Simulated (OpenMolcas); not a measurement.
# Re³⁺ among point charges: CASSCF and CASPT2 levels and susceptibility

How does a field of 6 point charges split the states of Re³⁺, and what χT follows?

The numbers are computed with OpenMolcas 26.06 (state-averaged CASSCF and CASPT2, spin-orbit coupling by RASSI with atomic mean-field integrals), except any that are marked as measured or tabulated.

### Step 1. The system

| Item | Value |
| --- | --- |
| Species | Re³⁺ (rhenium, Z = 75, 72 electrons) |
| Basis | ANO-RCC-VDZP [7s6p4d2f1g], 68 functions |
| Scalar Hamiltonian | DKH2, point nucleus |
| Inactive shells | 1s 2s 2p 3s 3p 3d 4s 4p 4d 4f 5s 5p |
| Active space | 4 electrons in 5 orbitals (5d) |
| Some configurations of this space | 5d4 |
| Orbitals | optimised for each spin and parity, averaged over all roots |

Outer shells as boxes (Hund's rule):

5d4
```
5d [↑ ][↑ ][↑ ][↑ ][  ]
```

The ion sits among 6 point charges of -1.7 e arranged as an octahedron (Oh), 2.11 Å from the ion.

Each step is its own input file, run in one work folder so that later steps find the files of earlier ones. Labels, J, g values, rates, χT and fits are worked out afterwards by a script from the matrices that RASSI stores. The input lists half of the charges; inversion (Group=XYZ) makes the rest.

### Step 2. Basis and integrals

Contents of a.inp:

```
&GATEWAY
Coord
1

Re 0.0 0.0 0.0
Basis=ANO-RCC-VDZP
Group=XYZ
NoMove
AngMom=0.0 0.0 0.0
AMFI
XField
3 Angstrom 0
2.110000 0.000000 0.000000 -1.700000
0.000000 2.110000 0.000000 -1.700000
0.000000 0.000000 2.110000 -1.700000
&SEWARD
```

The program printed:

```text
Basis set label: RE.ANO-RCC...7S6P4D2F1G.

      Electronic valence basis set:
      ------------------
      Associated Effective Charge  75.000000 au
      Associated Actual Charge     75.000000 au
      Nuclear Model: Point charge

      Shell  nPrim  nBasis  Cartesian Spherical Contaminant
         s      24       7        X
         p      21       6        X
         d      15       4                 X
         f      11       2                 X
         g       4       1                 X
                  Relativistic Douglas-Kroll-Hess integrals:
                    - DKH order of Hamiltonian: 2
                    - DKH order of Properties : 0
                  Atomic mean-field integrals
```

### Step 3. Reference wave functions, quintets of even parity, 5 roots

Contents of a.inp:

```
&RASSCF
FileOrb=start.orb
Symmetry=1
Spin=5
nActEl=4 0 0
Inactive=15 19
Ras2=5 0
CIRoot=5 5 1
SDav=5
CIMx=300
Iter=120 100
PrWF=0.3
OrbListing=Nothing
MaxOrb=0
>>> COPY $Project.JobIph JOB001
```

start.orb holds the contracted functions of the basis, ordered by shell, or the orbitals of the step before.

The program printed, shortened:

```text
[...]
      Number of active orbitals                  5
[...]
      Spin quantum number                      2.0
[...]
      Active orbitals                            5   0
[...]
      Number of CSFs                             5
      Number of root(s) required                 5
[...]
      Convergence after  9 iterations
[...]
      Natural orbitals and occupation numbers for root  1
      sym 1:   1.000000   1.000000   0.000000   1.000000   1.000000
      Natural orbitals and occupation numbers for root  2
      sym 1:   1.000000   1.000000   1.000000   1.000000  -0.000000
      Natural orbitals and occupation numbers for root  3
      sym 1:   1.000000   0.000000   1.000000   1.000000   1.000000
::    RASSCF root number  1 Total energy: -16682.49827505
::    RASSCF root number  2 Total energy: -16682.49827505
::    RASSCF root number  3 Total energy: -16682.44768861
::    RASSCF root number  4 Total energy: -16682.44768861
::    RASSCF root number  5 Total energy: -16682.44768861
```

### Step 4. CASSCF: triplets of even parity, 45 roots

Contents of a.inp:

```
&RASSCF
FileOrb=start.orb
Symmetry=1
Spin=3
nActEl=4 0 0
Inactive=15 19
Ras2=5 0
CIRoot=45 45 1
SDav=45
CIMx=300
Iter=120 100
PrWF=0.3
OrbListing=Nothing
MaxOrb=0
>>> COPY $Project.JobIph JOB002
```

The program printed, shortened:

```text
[...]
      Number of active orbitals                  5
[...]
      Spin quantum number                      1.0
[...]
      Active orbitals                            5   0
[...]
      Number of CSFs                            45
      Number of root(s) required                45
[...]
      Convergence after  8 iterations
[...]
      Natural orbitals and occupation numbers for root  1
      sym 1:   0.993532   1.005765   0.019679   1.931066   0.049958
      Natural orbitals and occupation numbers for root  2
      sym 1:   1.931228   1.005661   0.049769   0.993623   0.019719
      Natural orbitals and occupation numbers for root  3
      sym 1:   0.999781   0.054463   0.020774   1.000192   1.924789
::    RASSCF root number  1 Total energy: -16682.46662501
::    RASSCF root number  2 Total energy: -16682.46662501
::    RASSCF root number  3 Total energy: -16682.46662501
[...]
::    RASSCF root number 27 Total energy: -16682.35496061
::    RASSCF root number 28 Total energy: -16682.35281437
::    RASSCF root number 29 Total energy: -16682.35281437
::    RASSCF root number 30 Total energy: -16682.34658790
```

### Step 5. CASSCF: singlets of even parity, 50 roots

Contents of a.inp:

```
&RASSCF
FileOrb=start.orb
Symmetry=1
Spin=1
nActEl=4 0 0
Inactive=15 19
Ras2=5 0
CIRoot=50 50 1
SDav=50
CIMx=300
Iter=120 100
PrWF=0.3
OrbListing=Nothing
MaxOrb=0
>>> COPY $Project.JobIph JOB003
```

The program printed, shortened:

```text
[...]
      Number of active orbitals                  5
[...]
      Spin quantum number                      0.0
[...]
      Active orbitals                            5   0
[...]
      Number of CSFs                            50
      Number of root(s) required                50
[...]
      Convergence after  7 iterations
[...]
      Natural orbitals and occupation numbers for root  1
      sym 1:   1.008955   0.038276   0.088196   1.876675   0.987899
      Natural orbitals and occupation numbers for root  2
      sym 1:   1.870838   0.041423   0.091107   0.994846   1.001786
      Natural orbitals and occupation numbers for root  3
      sym 1:   1.024554   0.087968   0.038226   0.972794   1.876459
::    RASSCF root number  1 Total energy: -16682.42898930
::    RASSCF root number  2 Total energy: -16682.42898930
::    RASSCF root number  3 Total energy: -16682.42898930
[...]
::    RASSCF root number 27 Total energy: -16682.32074016
::    RASSCF root number 28 Total energy: -16682.31285545
::    RASSCF root number 29 Total energy: -16682.29690690
::    RASSCF root number 30 Total energy: -16682.29690690
```

### Step 6. State interaction with spin-orbit coupling

Contents of a.inp:

```
&RASSI
NrOfJobIphs=3 5 45 50
1 2 3 4 5
1 2 3 4 5 6 7 8 9 10 11 12 13 14 15 16 17 18 19 20 21 22 23 24 25 26 27
28 29 30 31 32 33 34 35 36 37 38 39 40 41 42 43 44 45
1 2 3 4 5 6 7 8 9 10 11 12 13 14 15 16 17 18 19 20 21 22 23 24 25 26 27
28 29 30 31 32 33 34 35 36 37 38 39 40 41 42 43 44 45 46 47 48 49 50
IphNames
JOB001
JOB002
JOB003
EJob
SpinOrbit
DIPRint=1.0
SOCoupling=1000.0
Subsets=2
Property=9
'ANGMOM' 1 'ANGMOM' 2 'ANGMOM' 3 'MLTPL  1' 1 'MLTPL  1' 2 'MLTPL  1' 3
'AMFI' 1 'AMFI' 2 'AMFI' 3
SOProperty=3
'ANGMOM' 1 'ANGMOM' 2 'ANGMOM' 3
```

The program printed:

```text
SPIN-FREE ENERGIES:
  (Shifted by EMIN (a.u.) =     -16682.4982750509)

 SF State       Relative EMIN(au)   Rel lowest level(eV)    D:o, cm**(-1)      L_eff

     1             0.0000000000        0.0000000000              0.0000         2.0
     2             0.0000000000        0.0000000000              0.0000         2.0
     6             0.0316500433        0.8612415531           6946.3816         4.0
     7             0.0316500433        0.8612415531           6946.3816         4.0
     8             0.0316500433        0.8612415531           6946.3816         4.0
     3             0.0505864425        1.3765272251          11102.4408         2.0
     4             0.0505864425        1.3765272251          11102.4408         2.0
     5             0.0505864425        1.3765272251          11102.4408         2.0
    51             0.0692857480        1.8853612510          15206.4640         4.7
    52             0.0692857480        1.8853612510          15206.4640         4.7
    53             0.0692857480        1.8853612510          15206.4640         4.7
    54             0.0736466304        2.0040269055          16163.5671         5.1
    55             0.0736466304        2.0040269055          16163.5671         5.1
     9             0.0737817488        2.0077036654          16193.2221         4.9
    10             0.0737817488        2.0077036654          16193.2221         4.9
    11             0.0757441731        2.0611039504          16623.9245         3.8
    12             0.0757441731        2.0611039504          16623.9245         3.8
    13             0.0757441731        2.0611039504          16623.9245         3.8
    14             0.0788681687        2.1461122006          17309.5622         3.8
    15             0.0788681687        2.1461122006          17309.5622         3.8
    16             0.0788681687        2.1461122006          17309.5622         3.8
    17             0.0865962751        2.3564046888          19005.6856         4.0
    18             0.0869732969        2.3666639738          19088.4323         3.0
    56             0.0969320849        2.6376564006          21274.1336         4.0
    19             0.1011017437        2.7511185981          22189.2679         3.3
    20             0.1011017437        2.7511185981          22189.2679         3.3
    57             0.1103936712        3.0039648265          24228.6103         5.9
    58             0.1107256545        3.0129985510          24301.4722         5.2
    59             0.1107256545        3.0129985510          24301.4722         5.2
    60             0.1107256545        3.0129985510          24301.4722         5.2
    21             0.1163852976        3.1670052852          25543.6203         4.3
    22             0.1163852976        3.1670052852          25543.6203         4.3
    23             0.1163852976        3.1670052852          25543.6203         4.3
    61             0.1182982835        3.2190602852          25963.4722         4.9
    62             0.1182982835        3.2190602852          25963.4722         4.9
    63             0.1182982835        3.2190602852          25963.4722         4.9
    25             0.1246650671        3.3923092934          27360.8197         4.1
    26             0.1246650671        3.3923092934          27360.8197         4.1
    24             0.1246650671        3.3923092934          27360.8197         4.1
    27             0.1301018393        3.5402513999          28554.0532         3.7
Eigenvalues of complex Hamiltonian:
   -----------------------------------
  (Shifted by EMIN (a.u.) =     -16682.4982750509)

 SO State       Relative EMIN(au)   Rel lowest level(eV)    D:o, cm**(-1)     J-value

     1            -0.0351916770        0.0000000000              0.0000         1.5
     2            -0.0213910299        0.3755347385           3028.8919         1.7
     3            -0.0213910299        0.3755347384           3028.8919         1.9
     4            -0.0213910299        0.3755347383           3028.8919         1.8
     5            -0.0124484166        0.6188756425           4991.5687         2.2
     6            -0.0124484166        0.6188756426           4991.5687         1.9
     7            -0.0091522808        0.7085680665           5714.9869         2.2
     8            -0.0091522808        0.7085680665           5714.9869         2.2
     9            -0.0091522808        0.7085680665           5714.9869         2.3
    10            -0.0051020952        0.8187792320           6603.8999         2.4
    11             0.0186016119        1.4637899610          11806.2622         2.5
    12             0.0191627709        1.4790598758          11929.4224         2.9
    13             0.0191627709        1.4790598759          11929.4224         3.0
    14             0.0191627709        1.4790598753          11929.4224         3.1
    15             0.0238150344        1.6056544144          12950.4762         2.9
    16             0.0238150344        1.6056544141          12950.4762         2.9
    17             0.0238150344        1.6056544139          12950.4762         2.9
    18             0.0244907930        1.6240427435          13098.7881         3.0
    19             0.0244907930        1.6240427438          13098.7881         2.8
    20             0.0329549390        1.8543638889          14956.4534         3.0
    21             0.0361267524        1.9406733296          15652.5860         3.0
    22             0.0361267524        1.9406733295          15652.5860         2.1
    23             0.0361267524        1.9406733294          15652.5860         3.0
    24             0.0374293256        1.9761181509          15938.4678         2.3
    25             0.0374293256        1.9761181508          15938.4678         2.2
    26             0.0374293256        1.9761181507          15938.4678         2.3
    27             0.0393015431        2.0270637836          16349.3720         3.0
    28             0.0393015431        2.0270637834          16349.3720         3.3
    29             0.0397694599        2.0397964484          16452.0679         2.7
    30             0.0397694599        2.0397964484          16452.0679         2.7
    31             0.0397694599        2.0397964484          16452.0679         2.9
    32             0.0415134368        2.0872524772          16834.8266         3.4
    33             0.0415134368        2.0872524773          16834.8266         3.1
    34             0.0415134368        2.0872524773          16834.8266         3.1
    35             0.0583040799        2.5441491522          20519.9468         3.6
    36             0.0583040799        2.5441491523          20519.9468         3.6
    37             0.0583040799        2.5441491522          20519.9468         3.6
    38             0.0623364574        2.6538757352          21404.9513         3.7
    39             0.0623364574        2.6538757351          21404.9513         2.8
    40             0.0623364574        2.6538757348          21404.9513         3.9
    41             0.0644802422        2.7122110914          21875.4577         4.1
Weights of the five most important spin-orbit-free states for each spin-orbit state.

 SO State  Total energy (au)           Spin-free states, spin, and weights
 -------------------------------------------------------------------------------------------------------
    1        -0.035192       1 2.0  0.2409    2 2.0  0.2409    7 1.0  0.0839    6 1.0  0.0839    8 1.0  0.0839
    2        -0.021391       2 2.0  0.4986    1 2.0  0.1896    6 1.0  0.0839    8 1.0  0.0775    4 2.0  0.0490
    3        -0.021391       1 2.0  0.3612    2 2.0  0.3271    7 1.0  0.0841    8 1.0  0.0546    5 2.0  0.0412
    4        -0.021391       1 2.0  0.4816    2 2.0  0.2067    7 1.0  0.0773    6 1.0  0.0548    3 2.0  0.0422
    5        -0.012448       1 2.0  0.4169    2 2.0  0.4169    7 1.0  0.0522    4 2.0  0.0313    6 1.0  0.0231
    6        -0.012448       2 2.0  0.4169    1 2.0  0.4169    8 1.0  0.0458    6 1.0  0.0361    3 2.0  0.0244
    7        -0.009152       2 2.0  0.5898    1 2.0  0.2897    6 1.0  0.0280    7 1.0  0.0184    5 2.0  0.0111
    8        -0.009152       1 2.0  0.4420    2 2.0  0.4375    6 1.0  0.0204    8 1.0  0.0198    7 1.0  0.0169
    9        -0.009152       1 2.0  0.5875    2 2.0  0.2919    8 1.0  0.0267    7 1.0  0.0218    4 2.0  0.0111
   10        -0.005102       2 2.0  0.4789    1 2.0  0.4789   37 1.0  0.0055   36 1.0  0.0055   35 1.0  0.0055
   11         0.018602       7 1.0  0.1647    8 1.0  0.1647    6 1.0  0.1647    1 2.0  0.1384    2 2.0  0.1384
   12         0.019163       7 1.0  0.2240    6 1.0  0.1452   53 0.0  0.1211    8 1.0  0.0920   11 1.0  0.0536
```

Time for these steps: 50 s (1 thread, shared host).

Spin-free states, with their symmetry labels:

```
state  degeneracy  E (cm-1)  free-ion L (%)
   5E           2         0         D (100)
  3T1           3      6946          H (44)
  5T2           3     11102         D (100)
  1T2           3     15206          G (52)
   1E           2     16164          I (68)
   3E           2     16193          H (89)
  3T1           3     16624          H (45)
  3T2           3     17310          F (54)
  3A1           1     19006         G (100)
  3A2           1     19088         F (100)
  1A1           1     21274          G (41)
   3E           2     22189          G (56)
  1A2           1     24229          I (94)
  1T2           3     24301          I (61)
  3T1           3     25544          H (48)
  1T1           3     25963          G (46)
  3T2           3     27361          H (40)
  3T1           3     28554          F (40)
   1E           2     28656          D (55)
  3T2           3     31454          D (46)
   3E           2     31925          D (57)
  3T2           3     33291          G (50)
  1T2           3     35061          I (87)
  3T1           3     35949          P (47)
```

With spin-orbit coupling:

```json
{"E (cm-1)": "0.0", "Degeneracy": "1", "Label": "A1", "2S+1": "5"}
{"E (cm-1)": "3029", "Degeneracy": "3", "Label": "T1", "2S+1": "5"}
{"E (cm-1)": "4992", "Degeneracy": "2", "Label": "E", "2S+1": "5"}
{"E (cm-1)": "5715", "Degeneracy": "3", "Label": "T2", "2S+1": "5"}
{"E (cm-1)": "6604", "Degeneracy": "1", "Label": "A2", "2S+1": "5"}
{"E (cm-1)": "11806", "Degeneracy": "1", "Label": "A1", "2S+1": "3"}
{"E (cm-1)": "11929", "Degeneracy": "3", "Label": "T2", "2S+1": "3"}
{"E (cm-1)": "12950", "Degeneracy": "3", "Label": "T1", "2S+1": "3"}
{"E (cm-1)": "13099", "Degeneracy": "2", "Label": "E", "2S+1": "3"}
{"E (cm-1)": "14956", "Degeneracy": "1", "Label": "A1", "2S+1": "5"}
{"E (cm-1)": "15653", "Degeneracy": "3", "Label": "T1", "2S+1": "5"}
{"E (cm-1)": "15938", "Degeneracy": "3", "Label": "T2", "2S+1": "5"}
{"E (cm-1)": "16349", "Degeneracy": "2", "Label": "E", "2S+1": "3"}
{"E (cm-1)": "16452", "Degeneracy": "3", "Label": "T1", "2S+1": "5"}
{"E (cm-1)": "16835", "Degeneracy": "3", "Label": "T2", "2S+1": "3"}
{"E (cm-1)": "20520", "Degeneracy": "3", "Label": "T2", "2S+1": "3"}
{"E (cm-1)": "21405", "Degeneracy": "3", "Label": "T1", "2S+1": "3"}
{"E (cm-1)": "21875", "Degeneracy": "2", "Label": "E", "2S+1": "1"}
{"E (cm-1)": "22977", "Degeneracy": "3", "Label": "T2", "2S+1": "3"}
{"E (cm-1)": "23153", "Degeneracy": "3", "Label": "T1", "2S+1": "3"}
{"E (cm-1)": "23471", "Degeneracy": "1", "Label": "A1", "2S+1": "3"}
{"E (cm-1)": "24833", "Degeneracy": "3", "Label": "T1", "2S+1": "3"}
{"E (cm-1)": "24883", "Degeneracy": "3", "Label": "T2", "2S+1": "3"}
{"E (cm-1)": "25318", "Degeneracy": "2", "Label": "E", "2S+1": "3"}
```

The table of states holds 24 of 43 computed; the rest, higher up, is left out.

Powder χT (cm³ K/mol): 0.00 at 2 K, 0.00 at 5 K, 0.01 at 10 K, 0.01 at 20 K, 0.03 at 50 K, 0.06 at 100 K, 0.09 at 150 K, 0.11 at 200 K, 0.14 at 250 K, 0.17 at 300 K.

A ligand-field fit to the states below 45000 cm-1 gives 10Dq = 11608 cm-1, B = 764 cm-1 and C = 3119 cm-1 (C/B = 4.08), with a deviation of 215 cm-1.

Orbitals of the lowest block (energies include the constant potential of the surroundings):

```
shell     space  energy (hartree)  mean occupation  ⟨r²⟩ (bohr²)
   1s  inactive        -2641.4573            2.000      0.000416
   2s  inactive         -462.3616            2.000       0.00679
   2p  inactive         -405.0096            6.000       0.00563
   3s  inactive         -108.2733            2.000        0.0443
   3p  inactive          -90.9462            6.000        0.0450
   3d  inactive          -70.4420           10.000        0.0377
   4s  inactive          -22.6752            2.000         0.220
   4p  inactive          -16.8576            6.000         0.248
   4d  inactive           -9.2494           10.000         0.290
   4f  inactive           -0.7776           14.000         0.405
   5s  inactive           -2.2519            2.000          1.24
   5p  inactive           -0.6601            6.000          1.64
   5d      RAS2                              4.000          3.46
```

(Continued in part 2 of 2.)

Of two timed runs behind this, the shorter took 11 s of wall time and the longer 50 s, on one thread (processor not recorded).
